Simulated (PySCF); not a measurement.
**CH3I (methyl iodide): M06-L/def2-SVPD (core potential)**

What is the vertical electron affinity of CH3I (methyl iodide) at M06-L/def2-SVPD (core potential)? 

Program for the calculation: PySCF 2.14.0.

1 further run of the same task is left out (set aside as unsound or not needed).

**The experiment to reproduce.**

NIST CCCBDB quotes, for the gas: dipole moment 1.62 D.

The results are compared with them further down.

### 1 Starting point

CH3I: 5 atoms, total charge 0, spin state singlet. SMILES: `CI`. The coordinates come from a PBE0-D4/def2-TZVP relaxation.

Bond lengths: C1–I2 2.129 Å, C1–H3 1.086 Å, C1–H4 1.086 Å, C1–H5 1.086 Å. Angles: I2–C1–H3 107.7°, I2–C1–H4 107.7°, I2–C1–H5 107.7°, H3–C1–H4 111.2°, H3–C1–H5 111.2°, H4–C1–H5 111.2°.

### 2 A single-point energy at M06-L/def2-SVPD (core potential)

Input file run.py:

```python
from pyscf import gto, dft

system = gto.Mole()
system.atom = '''
C       -0.044100      -0.162730       0.153180
I        0.368060       1.358130      -1.278460
H        0.760650      -0.889590       0.103440
H       -0.088230       0.307420       1.130650
H       -0.996380      -0.613220      -0.108810
'''
system.verbose = 4
system.max_memory = 1860
system.ecp = {'I': 'def2-svp'}
system.basis = 'def2-svpd'
system.build()

mf = dft.RKS(system)
mf.xc = 'm06-l'
mf.conv_tol = 1e-10
mf.grids.level = 5
mf.kernel()
if not mf.converged:
    mf = mf.newton().run(mf.mo_coeff, mf.mo_occ)

energy = mf.e_tot
print('E = %.10f Eh' % energy)
```

Started as:

```
$ OMP_NUM_THREADS=1 python run.py
```

Output:

```text
PySCF version 2.14.0

[INPUT] num. atoms = 5
[INPUT] num. electrons = 34
[INPUT] charge = 0
[INPUT] spin (= nelec alpha-beta = 2S) = 0
[INPUT] symmetry False subgroup None
[INPUT] Mole.unit = angstrom
[INPUT] Symbol           X                Y                Z      unit          X                Y                Z       unit  Magmom
[INPUT]  1 C     -0.044100000000  -0.162730000000   0.153180000000 AA   -0.083336922093  -0.307515132250   0.289468247761 Bohr   0.0
[INPUT]  2 I      0.368060000000   1.358130000000  -1.278460000000 AA    0.695532597407   2.566493741556  -2.415939261211 Bohr   0.0
[INPUT]  3 H      0.760650000000  -0.889590000000   0.103440000000 AA    1.437420176650  -1.681081463152   0.195473270325 Bohr   0.0
[INPUT]  4 H     -0.088230000000   0.307420000000   1.130650000000 AA   -0.166730535970   0.580939605214   2.136618842739 Bohr   0.0
[INPUT]  5 H     -0.996380000000  -0.613220000000  -0.108810000000 AA   -1.882885315994  -1.158817854106  -0.205621099614 Bohr   0.0

nuclear repulsion = 61.8229129398786
number of shells = 33
number of NR pGTOs = 130
number of NR cGTOs = 79
basis = def2-svpd
ecp = {'I': 'def2-svp'}

******** <class 'pyscf.dft.rks.RKS'> ********
method = RKS
initial guess = minao
damping factor = 0
level_shift factor = 0
DIIS = <class 'pyscf.scf.diis.CDIIS'>
diis_start_cycle = 1
diis_space = 8
diis_damp = 0
SCF conv_tol = 1e-10
SCF conv_tol_grad = None
SCF max_cycles = 50
direct_scf = True
direct_scf_tol = 1e-13
XC library pyscf.dft.libxc version 7.0.0
    S. Lehtola, C. Steigemann, M. J.T. Oliveira, and M. A.L. Marques.,  SoftwareX 7, 1–5 (2018)
XC functionals = m06-l
    Y. Zhao and D. G. Truhlar.,  Theor. Chem. Acc. 120, 215 (2008)
radial grids:
    Treutler-Ahlrichs [JCP 102, 346 (1995); DOI:10.1063/1.469408] (M4) radial grids

becke partition: Becke, JCP 88, 2547 (1988); DOI:10.1063/1.454033
pruning grids: <function nwchem_prune>
grids dens level: 5
symmetrized grids: False
atomic radii adjust function: <function treutler_atomic_radii_adjust>
small_rho_cutoff = 0
Set gradient conv threshold to 1e-05
Initial guess from minao.
tot grids = 160424
init E= -306.306592730788
  HOMO = -0.83169998224998  LUMO = -0.68726775212901  gap/eV = 3.93020
cycle= 1 E= -335.959149054968  delta_E= -29.7  |g|= 2.85  |ddm|= 9.32

WARN: HOMO 0.00524612247111807 == LUMO 0.00524951849100743

cycle= 2 E= -331.97721617399  delta_E= 3.98  |g|=  3.5  |ddm|= 23.8
  HOMO = -0.224499322823053  LUMO = -0.0910003961959056  gap/eV = 3.63269
cycle= 3 E= -337.139335756357  delta_E= -5.16  |g|= 1.18  |ddm|= 22.8
  HOMO = -0.269285517656483  LUMO = -0.115970371334596  gap/eV = 4.17192
cycle= 4 E= -337.589032251889  delta_E= -0.45  |g|= 0.723  |ddm|= 2.33
  HOMO = -0.193282626058701  LUMO = -0.0237632381723394  gap/eV = 4.61286
cycle= 5 E= -337.725664477665  delta_E= -0.137  |g|= 0.227  |ddm|=  1.1
  HOMO = -0.222779825635535  LUMO = -0.0491204388950077  gap/eV = 4.72551
cycle= 6 E= -337.740255978755  delta_E= -0.0146  |g|= 0.0392  |ddm|= 0.412
  HOMO = -0.2277326515294  LUMO = -0.0502224823351778  gap/eV = 4.83030
cycle= 7 E= -337.740735845266  delta_E= -0.00048  |g|= 0.00839  |ddm|= 0.0684
  HOMO = -0.227394780737456  LUMO = -0.0500020364502287  gap/eV = 4.82710
cycle= 8 E= -337.740756310526  delta_E= -2.05e-05  |g|= 0.00272  |ddm|= 0.0216
  HOMO = -0.227518476161775  LUMO = -0.050102855646557  gap/eV = 4.82772
cycle= 9 E= -337.740759200499  delta_E= -2.89e-06  |g|= 0.000478  |ddm|= 0.00589
  HOMO = -0.227577097356655  LUMO = -0.0501250380032836  gap/eV = 4.82872
cycle= 10 E= -337.740759281111  delta_E= -8.06e-08  |g|= 9.28e-05  |ddm|= 0.0014
  HOMO = -0.227574596360253  LUMO = -0.0501145209099665  gap/eV = 4.82893
cycle= 11 E= -337.740759283529  delta_E= -2.42e-09  |g|= 3.1e-05  |ddm|= 0.000378
  HOMO = -0.227571135070499  LUMO = -0.0501121407350489  gap/eV = 4.82891
cycle= 12 E= -337.740759283847  delta_E= -3.18e-10  |g|= 6.94e-06  |ddm|= 7.85e-05
  HOMO = -0.227570285277207  LUMO = -0.0501117435535559  gap/eV = 4.82889
cycle= 13 E= -337.740759283867  delta_E= -2e-11  |g|= 1.57e-06  |ddm|= 2.4e-05
  HOMO = -0.227570489637878  LUMO = -0.0501115941091044  gap/eV = 4.82890
Extra cycle  E= -337.740759283863  delta_E= 3.35e-12  |g|= 2.96e-06  |ddm|= 8.06e-06
converged SCF energy = -337.740759283863
E = -337.7407592839 Eh
```

It took 23 s on 1 thread of Arm Neoverse V1, shared host; peak memory 0.43 GiB.

### 3 The doublet anion

Input file run.py:

```python
from pyscf import gto, dft

molecule = gto.M(
    atom=[
    ('C', (-0.044100, -0.162730, 0.153180)),
    ('I', (0.368060, 1.358130, -1.278460)),
    ('H', (0.760650, -0.889590, 0.103440)),
    ('H', (-0.088230, 0.307420, 1.130650)),
    ('H', (-0.996380, -0.613220, -0.108810)),
],
    verbose=3,
    spin=1,
    max_memory=1860,
    ecp={'I': 'def2-svp'},
    basis='def2-svpd',
    charge=-1,
)

mf = dft.UKS(molecule)
mf.xc = 'm06-l'
mf.conv_tol = 1e-10
mf.grids.level = 5
mf.kernel()
if not mf.converged:
    mf = mf.newton().run(mf.mo_coeff, mf.mo_occ)

e_tot = mf.e_tot
print('Final energy', e_tot)
```

Started as:

```
$ OMP_NUM_THREADS=1 python run.py
```

Output:

```text
WARN: HOMO -0.687267752128992 >= LUMO -0.687267752128994

converged SCF energy = -337.706391449178  <S^2> = 0.75241096  2S+1 = 2.0024095
Final energy -337.70639144917834
```

Run time: 61 s. Hardware: 1 thread of Arm Neoverse V1, shared host; peak memory 0.45 GiB.

### 4 Outcome

Level: M06-L/def2-SVPD (core potential).

| quantity | value |
| --- | --- |
| singlet CH3I: total energy | -337.74076 Eh |
| singlet CH3I: dipole moment | 1.58 D |
| singlet CH3I: HOMO energy | -6.19 eV |
| singlet CH3I: LUMO energy | -1.36 eV |
| singlet CH3I: HOMO–LUMO gap | 4.83 eV |
| doublet anion: total energy | -337.70639 Eh |
| doublet anion: HOMO energy (highest over α and β) | 2.85 eV |
| doublet anion: LUMO energy (lowest over α and β) | 3.75 eV |
| doublet anion: ⟨S²⟩ | 0.752 |
| vertical electron affinity (to the doublet anion) | -0.935 eV |

**Reading.** The anion lies 0.94 eV (21.6 kcal/mol) above the neutral: the electron isn't bound at this level, and such a value depends on the basis. Mulliken charges (singlet CH3I) run from -0.36 on C1 to +0.11 on H3; in a basis this large or diffuse they mean little. At M06-L/def2-SVPD: The measured dipole moment is 1.62 D (NIST CCCBDB); the computed value is 0.04 D (2.7 %) too low. The HOMO (doublet anion) lies at positive energy, 2.85 eV, as semi-local functionals often give for anions; only total energies tell whether the electron is bound.
